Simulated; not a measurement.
# Ga2AsP: response to strain, displacements and fields, part 2 of 4

The task, for Ga2AsP: follow the modes with volume and put it under pressure.

DFT LDA, scalar-relativistic, plane waves, PAW. Earlier steps stand in the parts before.

## Step 3: Relaxing at 3 GPa

At a set pressure the run lowers the enthalpy E + PV, so the energy alone may rise along the way.

Input file input.yaml:

```yaml
crystal:
  lattice:
    - [1.9428603391, 1.1217109397, 6.3496146312]
    - [-1.9428603391, 1.1217109397, 6.3496146312]
    - [0.0, -2.2434218795, 6.3496146312]
  atoms:
    - { symbol: Ga, position: [0.9975633626, 0.9975633626, 0.9975633626] }
    - { symbol: Ga, position: [0.502523748, 0.502523748, 0.502523748] }
    - { symbol: P, position: [0.625113155, 0.625113155, 0.625113155] }
    - { symbol: As, position: [0.1247997245, 0.1247997245, 0.1247997245] }
basis:
  ecutwfc: 420
kpoints:
  mp_grid: { grid: [12, 12, 12] }
hamiltonian:
  xc: lda
scf:
  occupations: { method: fixed }
output:
  forces: true
  stress: true
  eigenvalues: true
relax:
  adjacent_minimum: "off"
  f_tol: 0.001
  max_steps: 60
  cell: { stress_tol: 0.02, p_target: 3.0 }
```

Run with:

```console
> dft run input.yaml --threads 2 --pin off --max-ram 6144MiB --backend cpu --events-out ev --progress --plain --runs-dir out
```

The log of the run:

```text
Warning: RAYON_NUM_THREADS=2 ignored (pool sized by the plan → 2); use --threads N
basis.fft_grid_basis auto: the FFT boxes are laid along the combinations [[1, 0, -1], [0, 1, -1], [0, 0, 1]] of the cell's own vectors, 3.886, 3.886 and 6.734 Å long. The dense box has 27×27×48 points. Along the cell's own vectors, as sized, it would have 48×48×48, 3.16 times as many. Of the 6 symmetry operations that the crystal satisfies within crystal.symmetry.tolerance (time reversal apart; of a slab, those that keep its plane) the dense box along the cell's own vectors carries 6, and the one as laid loses 4 of those. basis.fft_grid_basis: typed keeps the cell's own vectors: state it where this run's energies or levels are differenced outside the engine with another run's, or held beside a run that keeps those vectors.
Engine: dft, aarch64-unknown-linux-gnu
Pseudopotentials: kind: paw
Pseudopotential: Ga, paw, valence charge 13, recommended cutoff 420 eV (normal), Ga.paw
Pseudopotential: P, paw, valence charge 5, recommended cutoff 420 eV (normal), P.paw
Pseudopotential: As, paw, valence charge 15, recommended cutoff 420 eV (normal), As.paw
Functional definition: SPW92
  exchange = slater_x
  correlation = pw_c
Crystal: 4 atoms, lattice volume = 83.027 Å³
Basis set: ecut = 420 eV, 1665 PW (Γ), FFT grids on a1−a3, a2−a3, a3
Bands: 28, of which v1, the nominal top of the filled ones, is band 23 counted from 1 (22 counted from 0)
Symmetry: 6 space group operations
Space group: R3m (ITA 160), of the structure as read, at distance tolerance 4.4e-5 Å
k-points: 189 of 1728 (time reversal used)
Non-local potential: Ga, projectors of the file, l = 0: 2, l = 1: 2, l = 2: 3, l = 3: 1
Non-local potential: P, projectors of the file, l = 0: 2, l = 1: 2, l = 2: 2
Non-local potential: As, projectors of the file, l = 0: 2, l = 1: 2, l = 2: 3, l = 3: 1
PAW form: soft (Blöchl's): semilocal exchange-correlation on the pseudo side does not see the compensation charge
PAW frozen core: Ga, regenerated for the run's functional, and the local potential with it (the file was generated under x = pbe(κ = 0.804, μ = 0.2195149727645171), c = pbe(β = 0.06672455060314922))
PAW frozen core: P, regenerated for the run's functional, and the local potential with it (the file was generated under x = pbe(κ = 0.804, μ = 0.2195149727645171), c = pbe(β = 0.06672455060314922))
PAW frozen core: As, regenerated for the run's functional, and the local potential with it (the file was generated under x = pbe(κ = 0.804, μ = 0.2195149727645171), c = pbe(β = 0.06672455060314922))
PAW one-centre angular grid: Ga, 590 points (default); XC on 64 Gauss nodes
PAW one-centre angular grid: P, 110 points (default); XC on 64 Gauss nodes
PAW one-centre angular grid: As, 590 points (default); XC on 64 Gauss nodes
Initial density: superposition of atomic densities (neutral atoms: chi_scale 0, normalization atom), corrected by the library's trained network
Initial wavefunctions: pseudopotential atomic-orbital guess
Functional: x = slater, c = lda
SCF iter   1: F=—  HF=-12915.040833 eV  |F-HF|=—  |Δ(HF+E_count)|=         —  Δρ=6.01e-3  dr2=2.96e-2  ethr=1.77e-3  ⟨swp⟩=5.2  Hψ=19624  notcnv=0  defer=510
preconditioner: auto → Resta (q_TF=auto, 2.473 Å⁻¹)  ε∞=3.9  [insulator: Δε(μ)=1.041 eV  Ē_g=14.386 eV  n_scr=22 (ndim 8)  ℏωp=24.5 eV  f_vac=0.036  ε∞_Penn≈3.9]
SCF iter   2: F=—  HF=-12915.030184 eV  |F-HF|=—  |Δ(HF+E_count)|=   1.06e-2  Δρ=3.20e-3  dr2=5.81e-3  ethr=6.44e-5  ⟨swp⟩=2.5  Hψ=8075  notcnv=0  defer=567
SCF iter   3: F=—  HF=-12915.029080 eV  |F-HF|=—  |Δ(HF+E_count)|=   1.10e-3  Δρ=7.59e-4  dr2=4.46e-4  ethr=1.26e-5  ⟨swp⟩=2.9  Hψ=9205  notcnv=0  defer=564
SCF iter   4: F=—  HF=-12915.028860 eV  |F-HF|=—  |Δ(HF+E_count)|=   2.19e-4  Δρ=3.27e-4  dr2=8.04e-5  ethr=9.70e-7  ⟨swp⟩=2.0  Hψ=8972  notcnv=0  defer=551
SCF iter   5: F=—  HF=-12915.028847 eV  |F-HF|=—  |Δ(HF+E_count)|=   1.32e-5  Δρ=9.19e-5  dr2=1.00e-5  ethr=1.75e-7  ⟨swp⟩=2.0  Hψ=8467  notcnv=0  defer=460
SCF iter   6: F=—  HF=-12915.028849 eV  |F-HF|=—  |Δ(HF+E_count)|=   2.02e-6  Δρ=1.93e-5  dr2=3.93e-7  ethr=2.18e-8  ⟨swp⟩=2.9  Hψ=8976  notcnv=0  defer=465
SCF iter   7: F=-12915.028849 eV  HF=-12915.028849 eV  |F-HF|=8.04e-8  |Δ(HF+E_count)|=   1.16e-7  Δρ=5.89e-6  dr2=3.08e-8  ethr=2.17e-10  ⟨swp⟩=11.5  Hψ=30398  notcnv=0
SCF 1 converged in 7 iterations: F = -12915.028849 eV  dr2 = 3.08e-8
relax step   1: F+E_penalty+E_count = -12915.02884922 eV  Δ(F+E_penalty+E_count) = +0.000e0 eV  max|allowed force component| = 9.180e-4 eV/Å  Δτ_max = 0.0000 Å  P = -0.002 GPa  Ω = 83.027 Å³  (7 SCF iters, dr2 threshold 1.00e-7 eV, accepted)
Crystal: 4 atoms, lattice volume = 80.729 Å³
Basis set: ecut = 420 eV, 1545 PW (Γ), FFT grids on a1−a3, a2−a3, a3
Initial density: handed on by an earlier stage of this run
Initial wavefunctions: those handed on with the density
iter 1 solved again at ethr=5.10e-6 eV; its pass at ethr=3.10e-3 eV (dr2=2.35e-3 eV) is discarded
SCF iter   1: F=—  HF=-12915.013078 eV  |F-HF|=—  |Δ(HF+E_count)|=         —  Δρ=1.47e-3  dr2=2.36e-3  ethr=5.10e-6  ⟨swp⟩=2.9  Hψ=24944  notcnv=0  defer=562
preconditioner: auto → Resta (q_TF=auto, 2.484 Å⁻¹)  ε∞=3.9  [insulator: Δε(μ)=1.181 eV  Ē_g=14.490 eV  n_scr=22 (ndim 8)  ℏωp=24.8 eV  f_vac=0.017  ε∞_Penn≈3.9]
SCF iter   2: F=—  HF=-12915.012467 eV  |F-HF|=—  |Δ(HF+E_count)|=   6.11e-4  Δρ=8.18e-4  dr2=7.16e-4  ethr=5.10e-6  ⟨swp⟩=2.0  Hψ=6182  notcnv=0  defer=567
SCF iter   3: F=—  HF=-12915.012269 eV  |F-HF|=—  |Δ(HF+E_count)|=   1.98e-4  Δρ=1.56e-4  dr2=2.99e-5  ethr=1.56e-6  ⟨swp⟩=2.0  Hψ=6584  notcnv=0  defer=562
SCF iter   4: F=—  HF=-12915.012264 eV  |F-HF|=—  |Δ(HF+E_count)|=   5.20e-6  Δρ=9.06e-5  dr2=6.16e-6  ethr=6.49e-8  ⟨swp⟩=2.0  Hψ=9453  notcnv=0  defer=540
SCF iter   5: F=—  HF=-12915.012261 eV  |F-HF|=—  |Δ(HF+E_count)|=   2.42e-6  Δρ=3.08e-5  dr2=5.99e-7  ethr=1.34e-8  ⟨swp⟩=2.0  Hψ=9454  notcnv=0  defer=539
SCF iter   6: F=-12915.012262 eV  HF=-12915.012262 eV  |F-HF|=8.79e-8  |Δ(HF+E_count)|=   1.89e-7  Δρ=1.00e-5  dr2=6.78e-8  ethr=8.70e-10  ⟨swp⟩=10.2  Hψ=29548  notcnv=0
SCF 2 converged in 6 iterations: F = -12915.012262 eV  dr2 = 6.78e-8
relax step   2: F+E_penalty+E_count = -12915.01226158 eV  Δ(F+E_penalty+E_count) = +1.659e-2 eV  max|allowed force component| = 3.833e-2 eV/Å  Δτ_max = 0.0017 Å  P = +2.446 GPa  Ω = 80.729 Å³  energy of the carried Pulay correction = +5.671e-4 eV  (6 SCF iters, dr2 threshold 4.00e-7 eV, accepted)
Crystal: 4 atoms, lattice volume = 80.223 Å³
Basis set: ecut = 420 eV, 1527 PW (Γ), FFT grids on a1−a3, a2−a3, a3
iter 1 solved again at ethr=4.23e-7 eV; its pass at ethr=3.10e-3 eV (dr2=1.95e-4 eV) is discarded
SCF iter   1: F=—  HF=-12915.003898 eV  |F-HF|=—  |Δ(HF+E_count)|=         —  Δρ=4.45e-4  dr2=2.00e-4  ethr=4.23e-7  ⟨swp⟩=2.8  Hψ=23091  notcnv=0  defer=567
preconditioner: auto → Resta (q_TF=auto, 2.487 Å⁻¹)  ε∞=3.9  [insulator: Δε(μ)=1.156 eV  Ē_g=14.514 eV  n_scr=22 (ndim 8)  ℏωp=24.9 eV  f_vac=0.019  ε∞_Penn≈3.9]
SCF iter   2: F=—  HF=-12915.003848 eV  |F-HF|=—  |Δ(HF+E_count)|=   5.00e-5  Δρ=2.31e-4  dr2=4.92e-5  ethr=4.23e-7  ⟨swp⟩=2.0  Hψ=5931  notcnv=0  defer=567
SCF iter   3: F=—  HF=-12915.003835 eV  |F-HF|=—  |Δ(HF+E_count)|=   1.32e-5  Δρ=5.78e-5  dr2=3.86e-6  ethr=1.07e-7  ⟨swp⟩=2.4  Hψ=7339  notcnv=0  defer=567
SCF iter   4: F=—  HF=-12915.003835 eV  |F-HF|=—  |Δ(HF+E_count)|=   5.73e-7  Δρ=3.13e-5  dr2=6.64e-7  ethr=8.40e-9  ⟨swp⟩=2.0  Hψ=8517  notcnv=0  defer=567
SCF iter   5: F=-12915.003834 eV  HF=-12915.003834 eV  |F-HF|=2.28e-9  |Δ(HF+E_count)|=   4.58e-7  Δρ=1.02e-5  dr2=6.57e-8  ethr=8.70e-10  ⟨swp⟩=10.2  Hψ=30453  notcnv=0
SCF 3 converged in 5 iterations: F = -12915.003834 eV  dr2 = 6.57e-8
relax step   3: F+E_penalty+E_count = -12915.00383413 eV  Δ(F+E_penalty+E_count) = +8.427e-3 eV  max|allowed force component| = 4.142e-3 eV/Å  Δτ_max = 0.0031 Å  P = +3.034 GPa  Ω = 80.223 Å³  energy of the carried Pulay correction = +6.943e-4 eV  (5 SCF iters, dr2 threshold 4.00e-7 eV, accepted)
Crystal: 4 atoms, lattice volume = 80.252 Å³
iter 1 solved again at ethr=1.99e-9 eV; its pass at ethr=3.10e-3 eV (dr2=9.17e-7 eV) is discarded
SCF iter   1: F=—  HF=-12915.004373 eV  |F-HF|=—  |Δ(HF+E_count)|=         —  Δρ=3.87e-5  dr2=9.42e-7  ethr=1.99e-9  ⟨swp⟩=2.0  Hψ=22502  notcnv=0  defer=188
preconditioner: auto → Resta (q_TF=auto, 2.487 Å⁻¹)  ε∞=3.9  [insulator: Δε(μ)=1.152 eV  Ē_g=14.512 eV  n_scr=22 (ndim 8)  ℏωp=24.9 eV  f_vac=0.021  ε∞_Penn≈3.9]
SCF iter   2: F=—  HF=-12915.004372 eV  |F-HF|=—  |Δ(HF+E_count)|=   2.46e-7  Δρ=1.95e-5  dr2=2.09e-7  ethr=1.99e-9  ⟨swp⟩=2.0  Hψ=5910  notcnv=0  defer=188
SCF iter   3: F=—  HF=-12915.004372 eV  |F-HF|=—  |Δ(HF+E_count)|=   6.61e-8  Δρ=2.98e-6  dr2=9.02e-9  ethr=4.55e-10  ⟨swp⟩=2.1  Hψ=6447  notcnv=0  defer=188
SCF iter   4: F=-12915.004372 eV  HF=-12915.004372 eV  |F-HF|=1.31e-9  |Δ(HF+E_count)|=   2.45e-9  Δρ=1.05e-6  dr2=8.53e-10  ethr=6.28e-12  ⟨swp⟩=8.1  Hψ=28326  notcnv=0
SCF 4 converged in 4 iterations: F = -12915.004372 eV  dr2 = 8.53e-10
relax step   4: F+E_penalty+E_count = -12915.00437226 eV  Δ(F+E_penalty+E_count) = -5.381e-4 eV  max|allowed force component| = 2.245e-4 eV/Å  Δτ_max = 0.0003 Å  P = +3.000 GPa  Ω = 80.252 Å³  energy of the carried Pulay correction = +6.870e-4 eV  (4 SCF iters, dr2 threshold 2.89e-9 eV, accepted)
Initial wavefunctions: pseudopotential atomic-orbital guess (no wavefunctions were taken with the density)
iter 1 solved again at ethr=4.14e-7 eV; its pass at ethr=3.10e-3 eV (dr2=1.91e-4 eV) is discarded
SCF iter   1: F=—  HF=-12915.003725 eV  |F-HF|=—  |Δ(HF+E_count)|=         —  Δρ=3.62e-5  dr2=2.47e-7  ethr=4.14e-7  ⟨swp⟩=3.0  Hψ=32154  notcnv=0  defer=567
eigensolver tolerance schedule: the retry pair's looser diagonalisation over-reported the residual by 771.07 of it (diagonalisation noise at 0.11 of the residual, at the tolerance the schedule requests for it); recorded, not acted on — ethr = c·dr2/N_el stays at c = 1.0e-1
preconditioner: auto → Resta (q_TF=auto, 2.487 Å⁻¹)  ε∞=3.9  [insulator: Δε(μ)=1.152 eV  Ē_g=14.513 eV  n_scr=22 (ndim 8)  ℏωp=24.9 eV  f_vac=0.021  ε∞_Penn≈3.9]
SCF iter   2: F=—  HF=-12915.003727 eV  |F-HF|=—  |Δ(HF+E_count)|=   2.18e-6  Δρ=2.66e-5  dr2=2.16e-7  ethr=5.37e-10  ⟨swp⟩=2.2  Hψ=9667  notcnv=0  defer=522
SCF iter   3: F=—  HF=-12915.003727 eV  |F-HF|=—  |Δ(HF+E_count)|=   9.94e-9  Δρ=6.18e-6  dr2=9.07e-9  ethr=4.70e-10  ⟨swp⟩=2.0  Hψ=7611  notcnv=0  defer=522
SCF iter   4: F=—  HF=-12915.003727 eV  |F-HF|=—  |Δ(HF+E_count)|=   1.74e-8  Δρ=1.36e-6  dr2=1.23e-9  ethr=1.97e-11  ⟨swp⟩=2.0  Hψ=9467  notcnv=0  defer=522
SCF iter   5: F=—  HF=-12915.003727 eV  |F-HF|=—  |Δ(HF+E_count)|=  3.51e-10  Δρ=5.59e-7  dr2=1.25e-10  ethr=2.67e-12  ⟨swp⟩=2.0  Hψ=9459  notcnv=0  defer=522
SCF iter   6: F=—  HF=-12915.003727 eV  |F-HF|=—  |Δ(HF+E_count)|=  2.82e-10  Δρ=1.68e-7  dr2=8.78e-12  ethr=1.00e-12  ⟨swp⟩=2.1  Hψ=8284  notcnv=0  defer=521
SCF iter   7: F=-12915.003727 eV  HF=-12915.003727 eV  |F-HF|=1.82e-12  |Δ(HF+E_count)|=    0.00e0  Δρ=2.95e-8  dr2=4.47e-13  ethr=1.00e-12  ⟨swp⟩=12.8  Hψ=34658  notcnv=0
SCF 5 converged in 7 iterations: F = -12915.003727 eV  dr2 = 4.47e-13
relax step   5: F+E_penalty+E_count = -12915.00372705 eV  Δ(F+E_penalty+E_count) = +6.452e-4 eV  max|allowed force component| = 2.253e-4 eV/Å  Δτ_max = 0.0000 Å  P = +2.996 GPa  Ω = 80.252 Å³  stress off target by 4.08e-3 GPa  SCF on the basis re-selected at this cell (its energy is not comparable with the rows above)  (7 SCF iters)
basis re-selected at this cell: Δ(F+E_penalty+E_count) = +6.452e-4 eV, ΔP = -0.004 GPa vs the last step (what re-selecting the basis moved, of the pressure what is left beyond the Pulay correction that the steps carried, after the strain that the cell walked since its last selection, with what the two solves' SCF thresholds leave and, on support functions, any second-order correction that the steps lacked; it is no measure of the basis error at this ecutwfc). The dense FFT grid was sized anew with the basis: this SCF ran on 27×27×45 points, the steps before it on 27×27×48, so part of this shift can come from that change (see relax.cell in the input reference). This SCF's stress stands 4.08e-3 GPa from its target on what of the cell is left free (relax.cell.stress_tol is 2.00e-2 GPa) and its largest allowed force component is 2.25e-4 eV/Å (relax.f_tol is 1.00e-3 eV/Å): within both
SCF converged after 7 iterations
Free energy (F): -12915.003727 eV
Harris-Foulkes:  -12915.003727 eV  (|F-HF|=1.82e-12)
Internal energy: -12915.003727 eV  (E = F + TS)
E sigma→0 (E₀):  -12915.003727 eV
Fermi energy:    8.357619 eV
--- Per-component energies (eV) ---
  E_band       = -356.509958
  E_kinetic    = 410.687053
  E_local      = -6263.752274  (includes V_loc(G=0)·N_el)
  E_nonlocal   = 223.420942
  E_hartree    = 3071.109206
  E_xc         = -280.116411
  E_vxc        = -260.710049  (∫ρ·V_xc dr)
  E_paw        = -6119.062468  (= ΣΔE_a)
  E_vpaw       = -608.373842  (= ΣTr[D̂ρ^β])
  E_aug_tail   = -0.000244  (compensation charges beyond the density's cutoff)
  E_ewald      = -3962.939071
  E_core_change = 5.649541  (= ΣΔE_core)
  E_smearing   = -0.000000  (= −TS)
  E_closure    = -0.000000  (closes the sum)
  Σ components = -12915.003727   (vs F -12915.003727, Δ=0.00e0)
--- Forces (eV/Å), atoms counted from 1 ---
  atom   1  Ga     0.00000000     0.00000000    -0.00002444
  atom   2  Ga     0.00000000     0.00000000    -0.00002718
  atom   3  P      0.00000000    -0.00000000     0.00022566
  atom   4  As     0.00000000     0.00000000    -0.00017273
  max |Σ_I F_I| component: 1.31e-6 eV/Å
--- Stress (GPa, compression-positive) ---
        2.995920       0.000000      -0.000000
        0.000000       2.995920      -0.000000
       -0.000000      -0.000000       2.996089
  P = ⅓ Tr σ = 2.9960 GPa (29.960 kbar)
--- Band table (eV; the first three rows and the last of 189) ---
  k-point 0: bands = ["-26.9053", "-26.9020", "-26.9020", "-26.8891", "-26.8891", "-6.7972", "-6.7186", "-6.7186", "-6.6314", "-6.6314", "-6.6254", "-6.5638", "-6.5638", "-6.4784", "-6.4784", "-4.8878", "-2.7331", "1.1820", "6.9488", "6.9488", "8.2434", "8.3576", "8.3576", "9.5569", "9.7623", "11.9337", "11.9337", "12.0449"]
  k-point 1: bands = ["-26.9053", "-26.9020", "-26.9019", "-26.8891", "-26.8890", "-6.7970", "-6.7224", "-6.7158", "-6.6330", "-6.6306", "-6.6247", "-6.5667", "-6.5616", "-6.4801", "-6.4784", "-4.8010", "-2.6754", "1.2417", "6.3052", "6.8379", "7.4443", "8.0854", "8.1317", "10.1341", "10.4496", "11.8331", "12.2361", "12.3154"]
  k-point 2: bands = ["-26.9051", "-26.9021", "-26.9017", "-26.8892", "-26.8888", "-6.7979", "-6.7319", "-6.7084", "-6.6369", "-6.6282", "-6.6252", "-6.5707", "-6.5557", "-6.4845", "-6.4781", "-4.5468", "-2.5109", "1.3973", "5.1800", "6.0701", "6.5697", "7.6343", "7.6455", "10.7163", "11.0983", "11.7243", "12.7223", "12.9487"]
  k-point 188: bands = ["-26.9054", "-26.9020", "-26.9020", "-26.8891", "-26.8891", "-6.7853", "-6.7165", "-6.7165", "-6.6479", "-6.6271", "-6.6271", "-6.5694", "-6.5694", "-6.4794", "-6.4794", "-4.2314", "-3.9125", "3.9002", "4.1971", "7.2114", "7.2114", "7.8445", "7.8445", "9.8787", "10.3920", "12.6312", "12.6312", "13.2033"]
--- Relaxed structure (4 steps of the walk, 4 accepted, 1 SCFs on fresh bases) ---
  F+E_penalty+E_count = -12915.00372705 eV   max|allowed force component| = 2.253e-4 eV/Å   (the final SCF, on the basis selected at the relaxed cell)
  cell:  # Å, volume = 80.2517 Å³
    - [1.9209401680470808, 1.1090553231026676, 6.2782098422910355]
    - [-1.9209401680470808, 1.1090553231026676, 6.2782098422910355]
    - [-6.22457049878224e-34, -2.218110646254773, 6.278209842282302]
  atoms:
    - { symbol: Ga, position: [0.9975063853885496, 0.9975063853885496, 0.9975063853885497] }
    - { symbol: Ga, position: [0.5025793969493572, 0.5025793969493572, 0.5025793969493572] }
    - { symbol: P, position: [0.6252164051857283, 0.6252164051857283, 0.6252164051857283] }
    - { symbol: As, position: [0.12469780257636463, 0.12469780257636463, 0.12469780257636463] }
```

Run time: 96 s. Hardware: 2 threads of Arm Neoverse V2, shared host; peak memory 0.62 GiB.

Relaxation path:

| step | E - E(step 1) (eV/cell) | largest force component (eV/Å) | pressure (GPa) | volume (Å³) |
| --- | --- | --- | --- | --- |
| 1 | 0.0000 | 0.0009 | 0.00 | 83.03 |
| 2 | 0.0166 | 0.0383 | 2.45 | 80.73 |
| 3 | 0.0250 | 0.0041 | 3.03 | 80.22 |
| 4 | 0.0245 | 0.0002 | 3.00 | 80.25 |
| 5 | 0.0251 | 0.0002 | 3.00 | 80.25 |

Step 1 is the start. Step 5 repeats the geometry before it on a plane-wave basis chosen anew for that cell, so its energy need not be comparable with the rows above.

Lengths and angles in the start's conventional setting:

«Before» is this run's own start.

|  | before | after | change |
| --- | --- | --- | --- |
| a (Å) | 3.886 | 3.842 | -1.1 % |
| b (Å) | 3.886 | 3.842 | -1.1 % |
| c (Å) | 19.049 | 18.835 | -1.1 % |
| volume (Å³/atom) | 20.76 | 20.06 | -3.3 % |
| shortest distance (Å) | 2.335 | 2.310 | -1.1 % |
| space group (0.01 Å) | R3m | R3m | same |

The run keeps the 6 symmetry operations of the start, so it could not have lowered the symmetry.

## Step 4: Phonons at Γ at 3 GPa

Input file input.yaml:

```yaml
crystal:
  lattice:
    - [1.920940168, 1.1090553231, 6.2782098423]
    - [-1.920940168, 1.1090553231, 6.2782098423]
    - [0.0, -2.2181106463, 6.2782098423]
  atoms:
    - { symbol: Ga, position: [0.9975063854, 0.9975063854, 0.9975063854] }
    - { symbol: Ga, position: [0.5025793969, 0.5025793969, 0.5025793969] }
    - { symbol: P, position: [0.6252164052, 0.6252164052, 0.6252164052] }
    - { symbol: As, position: [0.1246978026, 0.1246978026, 0.1246978026] }
basis:
  ecutwfc: 420
kpoints:
  mp_grid: { grid: [12, 12, 12] }
hamiltonian:
  xc: lda
scf:
  occupations: { method: fixed }
output:
  eigenvalues: true
phonons:
  method: dfpt
  dielectric: true
  rigid_motions: translations
  eigenvectors: true
```

Run with:

```console
> dft run input.yaml --threads 2 --pin off --max-ram 6144MiB --backend cpu --events-out ev --progress --plain --runs-dir out
```

The log of the run:

```text
Warning: RAYON_NUM_THREADS=2 ignored (pool sized by the plan → 2); use --threads N
[... 8 set-up lines as earlier in the session ...]
Crystal: 4 atoms, lattice volume = 80.252 Å³
Basis set: ecut = 420 eV, 1527 PW (Γ), exchange–correlation on 90×90×90 points (8 copies of the dense FFT grid, shifted against one another)
Bands: 28, of which v1, the nominal top of the filled ones, is band 23 counted from 1 (22 counted from 0)
[... 1 set-up line as earlier in the session ...]
k-points: 476 of 1728 (irreducible under 2 space group operations, time reversal used)
[... 13 set-up lines as earlier in the session ...]
SCF iter   1: F=—  HF=-12915.014905 eV  |F-HF|=—  |Δ(HF+E_count)|=         —  Δρ=6.11e-3  dr2=2.79e-2  ethr=1.77e-3  ⟨swp⟩=5.2  Hψ=50955  notcnv=0  defer=1319
preconditioner: auto → Resta (q_TF=auto, 2.487 Å⁻¹)  ε∞=3.9  [insulator: Δε(μ)=1.143 eV  Ē_g=14.524 eV  n_scr=22 (ndim 8)  ℏωp=24.9 eV  f_vac=0.030  ε∞_Penn≈3.9]
SCF iter   2: F=—  HF=-12915.005045 eV  |F-HF|=—  |Δ(HF+E_count)|=   9.86e-3  Δρ=3.13e-3  dr2=5.58e-3  ethr=6.06e-5  ⟨swp⟩=2.6  Hψ=20402  notcnv=0  defer=1427
SCF iter   3: F=—  HF=-12915.003775 eV  |F-HF|=—  |Δ(HF+E_count)|=   1.27e-3  Δρ=6.09e-4  dr2=2.76e-4  ethr=1.21e-5  ⟨swp⟩=3.2  Hψ=18887  notcnv=0  defer=1425
SCF iter   4: F=—  HF=-12915.003762 eV  |F-HF|=—  |Δ(HF+E_count)|=   1.31e-5  Δρ=2.96e-4  dr2=5.71e-5  ethr=6.01e-7  ⟨swp⟩=2.0  Hψ=22614  notcnv=0  defer=1332
SCF iter   5: F=—  HF=-12915.003718 eV  |F-HF|=—  |Δ(HF+E_count)|=   4.44e-5  Δρ=9.12e-5  dr2=7.37e-6  ethr=1.24e-7  ⟨swp⟩=2.0  Hψ=21423  notcnv=0  defer=1164
SCF iter   6: F=—  HF=-12915.003719 eV  |F-HF|=—  |Δ(HF+E_count)|=   1.42e-6  Δρ=2.13e-5  dr2=4.45e-7  ethr=1.60e-8  ⟨swp⟩=2.7  Hψ=21744  notcnv=0  defer=990
SCF iter   7: F=—  HF=-12915.003728 eV  |F-HF|=—  |Δ(HF+E_count)|=   8.66e-6  Δρ=7.07e-6  dr2=5.21e-8  ethr=9.68e-10  ⟨swp⟩=2.1  Hψ=24363  notcnv=0  defer=1000
SCF iter   8: F=—  HF=-12915.003728 eV  |F-HF|=—  |Δ(HF+E_count)|=   1.23e-8  Δρ=2.15e-6  dr2=3.29e-9  ethr=1.13e-10  ⟨swp⟩=2.4  Hψ=24079  notcnv=0  defer=999
SCF iter   9: F=—  HF=-12915.003728 eV  |F-HF|=—  |Δ(HF+E_count)|=  3.44e-10  Δρ=9.31e-7  dr2=5.25e-10  ethr=7.14e-12  ⟨swp⟩=2.2  Hψ=21549  notcnv=0  defer=997
SCF iter  10: F=-12915.003728 eV  HF=-12915.003728 eV  |F-HF|=2.73e-11  |Δ(HF+E_count)|=  1.87e-10  Δρ=3.00e-7  dr2=8.25e-11  ethr=1.00e-12  ⟨swp⟩=13.7  Hψ=95890  notcnv=0
SCF 1 converged in 10 iterations: F = -12915.003728 eV  dr2 = 8.25e-11
NSCF: frozen V_eff on 5 k-points
DFPT response loops at Γ: preconditioner auto → Resta (q_TF=auto, 2.487 Å⁻¹)  ε∞=7.2 (no band partly filled); β = 1.00, the filter's whole step (`scf.mixing.beta` (0.50) is not read by the response loops at its default; to damp them type it under 1.00, their step now; it binds the ground state too); Broyden in place of MSR1
```

Wall time 12 min (2 threads of Arm Neoverse V2, shared host).

The run hit its time limit, so its numbers aren't used.

[end of part 2 of 4]
